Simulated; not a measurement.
MnNiO2:

```xyz
4
Lattice="3.0944 0.0000 0.0000 0.0000 3.0944 0.0000 0.0000 0.0000 4.3741" Properties=species:S:1:pos:R:3 pbc="T T T"
Ni    0.0000    0.0000    0.0000
Mn    1.5472    1.5472    2.1870
O     0.0000    0.0000    2.1870
O     1.5472    1.5472    0.0000
```

The cell comes from a database or a generator and needn't be the stable form of this composition.

* Program: an electronic-structure code
* Task: single point
* Functional: PBEsol
* Potentials or basis: built-in PAW
* Cutoff: 420 eV (not typed: the program's choice for these potentials)
* k mesh: 9 × 9 × 6
* Occupations: fermi-dirac, width 0.05 eV
* Spin: collinear spin, ferromagnetic start
* Starting moments: [1.0, 4.0, 0.0, 0.0] μB

On this cell: pressure -15.0 GPa; largest force under 0.003 eV/Å; net moment 6.26 μB per cell; site moments Ni +1.42; Mn +3.88; O +0.21, +0.24 μB; band gap on the k mesh none (metal or under the smearing width).

The same run follows on a disturbed copy (atoms moved at random, drawn with an rms of 0.05 Å):

```
CELL_PARAMETERS angstrom
3.09444 0.00000 0.00000
0.00000 3.09444 0.00000
0.00000 0.00000 4.37409
ATOMIC_POSITIONS crystal
Ni 0.00300 0.00843 0.00140
Mn 0.49605 0.50446 0.49635
O 0.01067 0.99117 0.50282
O 0.50541 0.49144 0.99834
```

Q: What does the disturbed cell give?

A: The energy (extrapolated to zero smearing) moves by +2.5 meV/atom; pressure -14.7 GPa; largest force 0.238 eV/Å; net moment 6.26 μB per cell; site moments Ni +1.42; Mn +3.83; O +0.20, +0.23 μB; band gap on the k mesh none (metal or under the smearing width).

Forces in eV/Å, atoms in the order of the input:
```
Ni   0.000 -0.064 -0.027
Mn   0.168 -0.150  0.076
O   -0.151  0.126 -0.085
O   -0.017  0.088  0.036
```

Stress tensor (GPa, compression positive):
```
-13.72  -0.19  -0.01
 -0.19 -13.70   0.01
 -0.01   0.01 -16.74
```

Caveats: semilocal functionals often make such compounds metallic where correlation or magnetic order opens a gap, which also shifts bond lengths; only a ferromagnetic start was run, and an antiferromagnetic order may lie lower in energy; the PAW data sets come from PBE, with cores solved anew for the run's functional, which leaves a small shift of forces and pressure; so large a pressure means that the cell lies far from this level's equilibrium, or that cutoff or potentials fall short (some runs).

Of two timed runs behind this (PBEsol single point; inputs of 4 atoms), the shorter took 15 s of wall time and the longer 89 s, on one thread of Intel Xeon at 2.3 GHz. Launch command: `dft run input.yaml --threads 1 --pin off --max-ram 3584MiB --backend cpu --events-out ev --progress --plain --runs-dir out`. The hosts were shared with other jobs. The program was a development build.
